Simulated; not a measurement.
# CaHf: what a guessed cell relaxes into, part 2 of 2

Aim: relax a trial structure of CaHf and see where it ends.

DFT PBE, scalar-relativistic, plane waves, PAW. The steps go on from the part before.

**4. Final relaxation**

The end of the coarse run is made exact in the group found at a tolerance of 0.06 Å and reduced to its primitive cell.

Input file input.yaml:

```yaml
crystal:
  lattice:
    - [0.0, 3.809866353, 3.809866353]
    - [3.809866353, 0.0, 3.809866353]
    - [3.809866353, 3.809866353, 0.0]
  atoms:
    - { symbol: Ca, position: [0.0, 0.0, 0.0] }
    - { symbol: Ca, position: [0.25, 0.25, 0.25] }
    - { symbol: Hf, position: [0.5, 0.5, 0.5] }
    - { symbol: Hf, position: [0.75, 0.75, 0.75] }
basis:
  ecutwfc: 420
kpoints:
  mp_grid: { grid: [10, 10, 10] }
hamiltonian:
  xc: pbe
scf:
  occupations: { method: gaussian, width: 0.1 }
output:
  forces: true
  stress: true
  eigenvalues: true
relax:
  adjacent_minimum: "off"
  f_tol: 0.01
  max_steps: 80
  cell: { stress_tol: 0.05 }
```

Command:

```
$ dft run input.yaml --threads 1 --pin off --max-ram 2560MiB --backend cpu --events-out ev --progress --plain --runs-dir out
```

Standard output:

```text
Warning: RAYON_NUM_THREADS=1 ignored (pool sized by the plan → 1); use --threads N
Engine: dft, aarch64-unknown-linux-gnu
Pseudopotentials: kind: paw
Pseudopotential: Ca, paw, valence charge 10, recommended cutoff 420 eV (normal), Ca.paw
Pseudopotential: Hf, paw, valence charge 26, recommended cutoff 420 eV (normal), Hf.paw
Functional definition: PBE
  parameter kappa = 0.804
  parameter beta = 0.06672455060314922
  exchange = pbe_x(kappa = kappa, mu = beta*pi^2/3)
  correlation = pbe_c(beta = beta)
Crystal: 4 atoms, lattice volume = 110.601 Å³
Basis set: ecut = 420 eV, 2109 PW (Γ), exchange–correlation on 80×80×80 points (8 copies of the dense FFT grid, shifted against one another)
Bands: 44, of which v1, the nominal top of the filled ones, is band 36 counted from 1 (35 counted from 0)
Symmetry: 48 space group operations
Space group: Fd-3m (ITA 227), of the structure as read, at distance tolerance 4.8e-5 Å
k-points: 47 of 1000
Non-local potential: Ca, projectors of the file, l = 0: 3, l = 1: 2, l = 2: 2
Non-local potential: Hf, projectors of the file, l = 0: 3, l = 1: 2, l = 2: 2, l = 3: 3
PAW form: soft (Blöchl's): semilocal exchange-correlation on the pseudo side does not see the compensation charge
PAW one-centre angular grid: Ca, 110 points (default); XC on 64 Gauss nodes
PAW one-centre angular grid: Hf, 590 points (default); XC on 64 Gauss nodes
Initial density: superposition of atomic densities (neutral atoms: chi_scale 0, normalization atom), corrected by the library's trained network
Initial wavefunctions: pseudopotential atomic-orbital guess
Functional: x = pbe(κ = 0.804, μ = 0.2195149727645171), c = pbe(β = 0.06672455060314922)
SCF iter   1: F=—  HF=-35074.049533 eV  |F-HF|=—  |Δ(HF+E_count)|=         —  Δρ=3.56e-3  dr2=1.41e-2  ethr=1.77e-3  ⟨swp⟩=7.8  Hψ=8101  notcnv=0
preconditioner: auto → Kerker (q_TF=auto, 2.540 Å⁻¹)  [metal: Δε(μ)=0.002 eV  Ē_g=13.510 eV  σ=0.100 eV  W_gap=0.01  n_scr=26 (ndim 8)  ℏωp=25.5 eV  f_vac=0.000  D(μ)=12.97/eV (n_scr^D=168)]
SCF iter   2: F=—  HF=-35074.050424 eV  |F-HF|=—  |Δ(HF+E_count)|=   8.91e-4  Δρ=1.90e-3  dr2=3.68e-3  ethr=1.96e-5  ⟨swp⟩=1.8  Hψ=2574  notcnv=0
SCF iter   3: F=—  HF=-35074.049888 eV  |F-HF|=—  |Δ(HF+E_count)|=   5.36e-4  Δρ=7.72e-4  dr2=8.13e-4  ethr=5.11e-6  ⟨swp⟩=2.0  Hψ=3252  notcnv=0  defer=2
SCF iter   4: F=—  HF=-35074.049815 eV  |F-HF|=—  |Δ(HF+E_count)|=   7.29e-5  Δρ=2.32e-4  dr2=7.22e-5  ethr=1.13e-6  ⟨swp⟩=2.0  Hψ=2964  notcnv=0  defer=5
SCF iter   5: F=—  HF=-35074.049794 eV  |F-HF|=—  |Δ(HF+E_count)|=   2.13e-5  Δρ=1.47e-4  dr2=4.30e-5  ethr=1.00e-7  ⟨swp⟩=2.0  Hψ=3412  notcnv=0  defer=5
SCF iter   6: F=—  HF=-35074.049781 eV  |F-HF|=—  |Δ(HF+E_count)|=   1.30e-5  Δρ=4.45e-5  dr2=4.18e-6  ethr=5.97e-8  ⟨swp⟩=2.0  Hψ=3030  notcnv=0  defer=5
SCF iter   7: F=-35074.049781 eV  HF=-35074.049781 eV  |F-HF|=1.72e-8  |Δ(HF+E_count)|=   1.83e-7  Δρ=1.03e-5  dr2=8.97e-8  ethr=1.39e-10  ⟨swp⟩=8.0  Hψ=10373  notcnv=0
SCF 1 converged in 7 iterations: F = -35074.049781 eV  dr2 = 8.97e-8
relax step   1: F+E_penalty+E_count = -35074.04978087 eV  Δ(F+E_penalty+E_count) = +0.000e0 eV  max|allowed force component| = 9.541e-18 eV/Å  Δτ_max = 0.0000 Å  P = +0.345 GPa  Ω = 110.601 Å³  (7 SCF iters, dr2 threshold 1.00e-7 eV, accepted)
Crystal: 4 atoms, lattice volume = 111.572 Å³
Basis set: ecut = 420 eV, 2133 PW (Γ), exchange–correlation on 80×80×80 points (8 copies of the dense FFT grid, shifted against one another)
Initial density: handed on by an earlier stage of this run
Initial wavefunctions: those handed on with the density
iter 1 solved again at ethr=1.51e-7 eV; its pass at ethr=3.10e-3 eV (dr2=1.09e-4 eV) is discarded
SCF iter   1: F=—  HF=-35074.050575 eV  |F-HF|=—  |Δ(HF+E_count)|=         —  Δρ=2.07e-4  dr2=1.07e-4  ethr=1.51e-7  ⟨swp⟩=2.9  Hψ=9709  notcnv=0
preconditioner: auto → Kerker (q_TF=auto, 2.536 Å⁻¹)  [metal: Δε(μ)=0.005 eV  Ē_g=13.494 eV  σ=0.100 eV  W_gap=0.03  n_scr=26 (ndim 8)  ℏωp=25.4 eV  f_vac=0.000  D(μ)=13.01/eV (n_scr^D=168)]
SCF iter   2: F=—  HF=-35074.050555 eV  |F-HF|=—  |Δ(HF+E_count)|=   1.99e-5  Δρ=1.04e-4  dr2=2.24e-5  ethr=1.49e-7  ⟨swp⟩=2.7  Hψ=3600  notcnv=0
SCF iter   3: F=—  HF=-35074.050554 eV  |F-HF|=—  |Δ(HF+E_count)|=   1.50e-6  Δρ=5.20e-5  dr2=3.35e-6  ethr=3.11e-8  ⟨swp⟩=2.0  Hψ=3031  notcnv=0
SCF iter   4: F=—  HF=-35074.050554 eV  |F-HF|=—  |Δ(HF+E_count)|=   1.05e-7  Δρ=3.06e-5  dr2=9.89e-7  ethr=4.65e-9  ⟨swp⟩=2.1  Hψ=3800  notcnv=0
iter 5 did not close the SCF: its close was put off for the readings that it lacked (scf_convergence_deferred on its scf_iter line)
SCF iter   5: F=-35074.050554 eV  HF=-35074.050554 eV  |F-HF|=1.35e-8  |Δ(HF+E_count)|=   5.96e-8  Δρ=5.26e-6  dr2=4.06e-8  ethr=1.37e-9  ⟨swp⟩=2.0  Hψ=2291  notcnv=0
SCF iter   6: F=-35074.050554 eV  HF=-35074.050554 eV  |F-HF|=5.82e-9  |Δ(HF+E_count)|=   7.33e-9  Δρ=1.61e-6  dr2=2.74e-9  ethr=5.64e-11  ⟨swp⟩=1.4  Hψ=6233  notcnv=0
SCF 2 converged in 6 iterations: F = -35074.050554 eV  dr2 = 2.74e-9
relax step   2: F+E_penalty+E_count = -35074.05055360 eV  Δ(F+E_penalty+E_count) = -7.727e-4 eV  max|allowed force component| = 9.743e-17 eV/Å  Δτ_max = 0.0000 Å  P = -0.056 GPa  Ω = 111.572 Å³  energy of the carried Pulay correction = -9.628e-5 eV  (6 SCF iters, dr2 threshold 2.98e-7 eV, accepted)
Crystal: 4 atoms, lattice volume = 111.435 Å³
iter 1 solved again at ethr=3.03e-9 eV; its pass at ethr=3.10e-3 eV (dr2=2.18e-6 eV) is discarded
SCF iter   1: F=—  HF=-35074.050595 eV  |F-HF|=—  |Δ(HF+E_count)|=         —  Δρ=2.89e-5  dr2=2.14e-6  ethr=3.03e-9  ⟨swp⟩=2.8  Hψ=9493  notcnv=0
preconditioner: auto → Kerker (q_TF=auto, 2.537 Å⁻¹)  [metal: Δε(μ)=0.001 eV  Ē_g=13.491 eV  σ=0.100 eV  W_gap=0.01  n_scr=26 (ndim 8)  ℏωp=25.4 eV  f_vac=0.000  D(μ)=13.00/eV (n_scr^D=168)]
SCF iter   2: F=—  HF=-35074.050591 eV  |F-HF|=—  |Δ(HF+E_count)|=   4.13e-6  Δρ=1.41e-5  dr2=4.32e-7  ethr=2.98e-9  ⟨swp⟩=2.0  Hψ=3031  notcnv=0
SCF iter   3: F=—  HF=-35074.050591 eV  |F-HF|=—  |Δ(HF+E_count)|=   3.64e-8  Δρ=7.11e-6  dr2=6.64e-8  ethr=6.00e-10  ⟨swp⟩=2.0  Hψ=3036  notcnv=0
SCF iter   4: F=—  HF=-35074.050591 eV  |F-HF|=—  |Δ(HF+E_count)|=   1.95e-9  Δρ=4.31e-6  dr2=1.82e-8  ethr=9.23e-11  ⟨swp⟩=2.1  Hψ=3805  notcnv=0
iter 5 did not close the SCF: its close was put off for the readings that it lacked (scf_convergence_deferred on its scf_iter line)
SCF iter   5: F=-35074.050591 eV  HF=-35074.050591 eV  |F-HF|=4.37e-11  |Δ(HF+E_count)|=   1.07e-9  Δρ=7.50e-7  dr2=6.30e-10  ethr=2.53e-11  ⟨swp⟩=2.0  Hψ=2316  notcnv=0
SCF iter   6: F=-35074.050591 eV  HF=-35074.050591 eV  |F-HF|=1.96e-10  |Δ(HF+E_count)|=  3.13e-10  Δρ=3.11e-7  dr2=1.18e-10  ethr=1.00e-12  ⟨swp⟩=2.0  Hψ=6597  notcnv=0
SCF 3 converged in 6 iterations: F = -35074.050591 eV  dr2 = 1.18e-10
relax step   3: F+E_penalty+E_count = -35074.05059131 eV  Δ(F+E_penalty+E_count) = -3.771e-5 eV  max|allowed force component| = 9.107e-17 eV/Å  Δτ_max = 0.0000 Å  P = -0.000 GPa  Ω = 111.435 Å³  energy of the carried Pulay correction = -8.277e-5 eV  (6 SCF iters, dr2 threshold 7.88e-9 eV, accepted)
Initial wavefunctions: pseudopotential atomic-orbital guess (no wavefunctions were taken with the density)
iter 1 solved again at ethr=2.05e-6 eV; its pass at ethr=3.10e-3 eV (dr2=1.48e-3 eV) is discarded
SCF iter   1: F=—  HF=-35074.050674 eV  |F-HF|=—  |Δ(HF+E_count)|=         —  Δρ=9.04e-6  dr2=1.22e-8  ethr=2.05e-6  ⟨swp⟩=2.4  Hψ=12039  notcnv=0
eigensolver tolerance schedule: the retry pair's looser diagonalisation over-reported the residual by 121094.06 of it (diagonalisation noise at an unbounded share of the residual, at the tolerance the schedule requests for it); recorded, not acted on — ethr = c·dr2/N_el stays at c = 1.0e-1
preconditioner: auto → Kerker (q_TF=auto, 2.537 Å⁻¹)  [metal: Δε(μ)=0.001 eV  Ē_g=13.492 eV  σ=0.100 eV  W_gap=0.01  n_scr=26 (ndim 8)  ℏωp=25.4 eV  f_vac=0.000  D(μ)=13.00/eV (n_scr^D=168)]
SCF iter   2: F=—  HF=-35074.050672 eV  |F-HF|=—  |Δ(HF+E_count)|=   1.95e-6  Δρ=5.12e-6  dr2=9.78e-9  ethr=1.69e-11  ⟨swp⟩=3.8  Hψ=6501  notcnv=0
SCF iter   3: F=—  HF=-35074.050672 eV  |F-HF|=—  |Δ(HF+E_count)|=   7.65e-9  Δρ=3.10e-6  dr2=2.11e-9  ethr=1.36e-11  ⟨swp⟩=2.0  Hψ=3594  notcnv=0
SCF iter   4: F=—  HF=-35074.050672 eV  |F-HF|=—  |Δ(HF+E_count)|=   7.60e-9  Δρ=3.95e-7  dr2=5.97e-11  ethr=2.93e-12  ⟨swp⟩=2.0  Hψ=3699  notcnv=0
iter 5 did not close the SCF: its close was put off for the readings that it lacked (scf_convergence_deferred on its scf_iter line)
SCF iter   5: F=-35074.050672 eV  HF=-35074.050672 eV  |F-HF|=0.00e0  |Δ(HF+E_count)|=  7.28e-11  Δρ=7.21e-8  dr2=4.68e-12  ethr=1.00e-12  ⟨swp⟩=1.0  Hψ=2068  notcnv=0
iter 6 did not close the SCF: its close was put off for the readings that it lacked (scf_convergence_deferred on its scf_iter line)
SCF iter   6: F=-35074.050672 eV  HF=-35074.050672 eV  |F-HF|=1.46e-11  |Δ(HF+E_count)|=    0.00e0  Δρ=3.81e-8  dr2=1.64e-12  ethr=1.00e-12  ⟨swp⟩=1.0  Hψ=2068  notcnv=0
iter 7 did not close the SCF: its close was put off for the readings that it lacked (scf_convergence_deferred on its scf_iter line)
SCF iter   7: F=-35074.050672 eV  HF=-35074.050672 eV  |F-HF|=0.00e0  |Δ(HF+E_count)|=    0.00e0  Δρ=7.95e-9  dr2=8.39e-14  ethr=1.00e-12  ⟨swp⟩=1.0  Hψ=2068  notcnv=0
iter 8 did not close the SCF: its close was put off for the readings that it lacked (scf_convergence_deferred on its scf_iter line)
SCF iter   8: F=-35074.050672 eV  HF=-35074.050672 eV  |F-HF|=1.46e-11  |Δ(HF+E_count)|=  7.28e-12  Δρ=2.68e-9  dr2=8.28e-15  ethr=1.00e-12  ⟨swp⟩=1.0  Hψ=2068  notcnv=0
SCF iter   9: F=-35074.050672 eV  HF=-35074.050672 eV  |F-HF|=1.46e-11  |Δ(HF+E_count)|=  7.28e-12  Δρ=5.99e-10  dr2=3.51e-16  ethr=1.00e-12  ⟨swp⟩=1.9  Hψ=4727  notcnv=0
SCF 4 converged in 9 iterations: F = -35074.050672 eV  dr2 = 3.51e-16
relax step   4: F+E_penalty+E_count = -35074.05067165 eV  Δ(F+E_penalty+E_count) = -8.035e-5 eV  max|allowed force component| = 9.541e-17 eV/Å  Δτ_max = 0.0000 Å  P = -0.000 GPa  Ω = 111.435 Å³  stress off target by 4.85e-4 GPa  SCF on the basis re-selected at this cell (its energy is not comparable with the rows above)  (9 SCF iters)
basis re-selected at this cell: Δ(F+E_penalty+E_count) = -8.035e-5 eV, ΔP = -0.000 GPa vs the last step (what re-selecting the basis moved, of the pressure what is left beyond the Pulay correction that the steps carried, after the strain that the cell walked since its last selection, with what the two solves' SCF thresholds leave and, on support functions, any second-order correction that the steps lacked; it is no measure of the basis error at this ecutwfc). This SCF's stress stands 4.85e-4 GPa from its target on what of the cell is left free (relax.cell.stress_tol is 5.00e-2 GPa) and its largest allowed force component is 9.54e-17 eV/Å (relax.f_tol is 1.00e-2 eV/Å): within both
SCF converged after 9 iterations
Free energy (F): -35074.050672 eV
Harris-Foulkes:  -35074.050672 eV  (|F-HF|=1.46e-11)
Internal energy: -35073.985657 eV  (E = F + TS)
E sigma→0 (E₀):  -35074.018165 eV
Entropy (-TS):   -0.065014 eV (-16.254 meV/atom)
Fermi energy:    11.806884 eV
--- Per-component energies (eV) ---
  E_band       = -554.844879
  E_kinetic    = 1401.688965
  E_local      = -14432.569567  (includes V_loc(G=0)·N_el)
  E_nonlocal   = -2361.758888
  E_hartree    = 6494.872936
  E_xc         = -871.719392
  E_vxc        = -870.779928  (∫ρ·V_xc dr)
  E_paw        = -15570.405055  (= ΣΔE_a)
  E_vpaw       = 2718.828681  (= ΣTr[D̂ρ^β])
  E_aug_tail   = -0.000016  (compensation charges beyond the density's cutoff)
  E_ewald      = -9734.094641
  E_smearing   = -0.065014  (= −TS)
  E_closure    = 0.000000  (closes the sum)
  Σ components = -35074.050672   (vs F -35074.050672, Δ=0.00e0)
--- Forces (eV/Å), atoms counted from 1 ---
  atom   1  Ca     0.00000000     0.00000000     0.00000000
  atom   2  Ca    -0.00000000    -0.00000000    -0.00000000
  atom   3  Hf     0.00000000     0.00000000     0.00000000
  atom   4  Hf    -0.00000000    -0.00000000    -0.00000000
  max |Σ_I F_I| component: 2.54e-17 eV/Å
--- Stress (GPa, compression-positive) ---
       -0.000485      -0.000000      -0.000000
       -0.000000      -0.000485      -0.000000
       -0.000000      -0.000000      -0.000485
  P = ⅓ Tr σ = -0.0005 GPa (-0.005 kbar)
--- Band table (eV; the first three rows and the last of 47) ---
  k-point 0: bands = ["-50.4495", "-50.4276", "-28.9752", "-28.8984", "-19.1313", "-19.1313", "-19.1313", "-18.9915", "-18.9915", "-18.9915", "-10.0976", "-10.0976", "-10.0976", "-9.9078", "-9.9078", "-9.9078", "-0.4465", "-0.4332", "-0.4332", "-0.4332", "-0.4247", "-0.4247", "-0.4247", "-0.4148", "-0.4145", "-0.4145", "-0.4145", "-0.4128", "-0.4128", "-0.4128", "6.1966", "10.5196", "10.5196", "11.5051", "11.5051", "11.5051", "11.7357", "11.7357", "11.7357", "14.2861", "14.2861", "14.2861", "15.3257", "15.3257"]
  k-point 1: bands = ["-50.4491", "-50.4280", "-28.9738", "-28.8998", "-19.1327", "-19.1327", "-19.1307", "-18.9921", "-18.9901", "-18.9901", "-10.0999", "-10.0999", "-10.0974", "-9.9088", "-9.9054", "-9.9054", "-0.4460", "-0.4332", "-0.4331", "-0.4331", "-0.4251", "-0.4244", "-0.4244", "-0.4155", "-0.4155", "-0.4148", "-0.4146", "-0.4129", "-0.4124", "-0.4124", "6.2979", "10.5687", "10.5687", "11.3746", "11.5173", "11.5173", "11.5927", "11.7482", "11.7482", "14.2193", "14.2193", "14.3301", "15.2905", "15.2905"]
  k-point 2: bands = ["-50.4479", "-50.4291", "-28.9699", "-28.9038", "-19.1365", "-19.1365", "-19.1292", "-18.9938", "-18.9864", "-18.9864", "-10.1058", "-10.1058", "-10.0975", "-9.9106", "-9.8994", "-9.8994", "-0.4448", "-0.4331", "-0.4325", "-0.4325", "-0.4261", "-0.4239", "-0.4239", "-0.4172", "-0.4172", "-0.4152", "-0.4145", "-0.4129", "-0.4122", "-0.4122", "6.5927", "10.7054", "10.7054", "10.9740", "11.3039", "11.5545", "11.5545", "11.7835", "11.7835", "13.9973", "13.9973", "14.4988", "15.1676", "15.2495"]
  k-point 46: bands = ["-50.4385", "-50.4385", "-28.9370", "-28.9370", "-19.1591", "-19.1591", "-19.0626", "-19.0626", "-18.9634", "-18.9634", "-10.1434", "-10.1434", "-10.0036", "-10.0036", "-9.8635", "-9.8635", "-0.4354", "-0.4354", "-0.4287", "-0.4287", "-0.4279", "-0.4279", "-0.4217", "-0.4217", "-0.4194", "-0.4194", "-0.4144", "-0.4144", "-0.4126", "-0.4126", "9.0093", "9.0093", "9.9917", "9.9917", "11.9226", "11.9226", "12.0122", "12.0122", "12.6451", "12.6451", "13.5344", "13.5344", "14.7076", "14.7076"]
--- Relaxed structure (3 steps of the walk, 3 accepted, 1 SCFs on fresh bases) ---
  F+E_penalty+E_count = -35074.05067165 eV   max|allowed force component| = 9.541e-17 eV/Å   (the final SCF, on the basis selected at the relaxed cell)
  cell:  # Å, volume = 111.4353 Å³
    - [-2.7387624676813798e-34, 3.819421554077548, 3.819421554077548]
    - [3.819421554077548, 7.006136545231431e-35, 3.819421554077548]
    - [3.819421554077548, 3.819421554077548, 8.789516756744892e-34]
  atoms:
    - { symbol: Ca, position: [1.6389619511590231e-35, -1.0728947712406458e-35, -1.4283323028173014e-35] }
    - { symbol: Ca, position: [0.24999999999999997, 0.24999999999999997, 0.24999999999999997] }
    - { symbol: Hf, position: [0.49999999999999994, 0.49999999999999994, 0.49999999999999994] }
    - { symbol: Hf, position: [0.7499999999999999, 0.7499999999999999, 0.7499999999999999] }
```

Run time: 59 s. Hardware: 1 thread of Arm Neoverse V1, shared host; peak memory 0.48 GiB.

Relaxation path:

```csv
step,energy from step 1 (eV/cell),largest force component (eV/Å),pressure (GPa),volume (Å³)
1,0.0000,0.0000,0.35,110.60
2,-0.0008,0.0000,-0.06,111.57
3,-0.0008,0.0000,0.00,111.44
4,-0.0009,0.0000,0.00,111.44
```

Step 1 is the start. Step 4 repeats the geometry before it on a plane-wave basis chosen anew for that cell, so its energy need not be comparable with the rows above.

Lengths and angles in the start's conventional setting:

|  | before | after | change |
| --- | --- | --- | --- |
| a (Å) | 7.620 | 7.639 | +0.3 % |
| b (Å) | 7.620 | 7.639 | +0.3 % |
| c (Å) | 7.620 | 7.639 | +0.3 % |
| volume (Å³/atom) | 27.65 | 27.86 | +0.8 % |
| shortest distance (Å) | 3.299 | 3.308 | +0.3 % |
| space group (0.01 Å) | Fd-3m | Fd-3m | same |

The run keeps the 48 symmetry operations of the start, so it could not have lowered the symmetry.

**5. Results**

What follows sums up all 2 parts. Changes of volume or cell count from the first structure of part 1.

```
                              quantity                                                                      value
symmetry at the end (tolerance 0.05 Å)                                                space group Fd-3m (No. 227)
                     conventional cell  a = 7.639 Å, b = 7.639 Å, c = 7.639 Å, α = 90.00°, β = 90.00°, γ = 90.00°
                                volume                                                              27.86 Å³/atom
              energy over the elements                                                              +0.61 eV/atom
                       gap on the mesh                                                               none (metal)
```

In words: The space group Fd-3m (No. 227) is kept, and the volume per atom grows by 28.6 % from the first guess. The formation energy is positive, so the separate elements lie lower. No finished test with a distortion of lower symmetry is shown, so the end may be a saddle point. Spin-orbit coupling is left out for Hf.
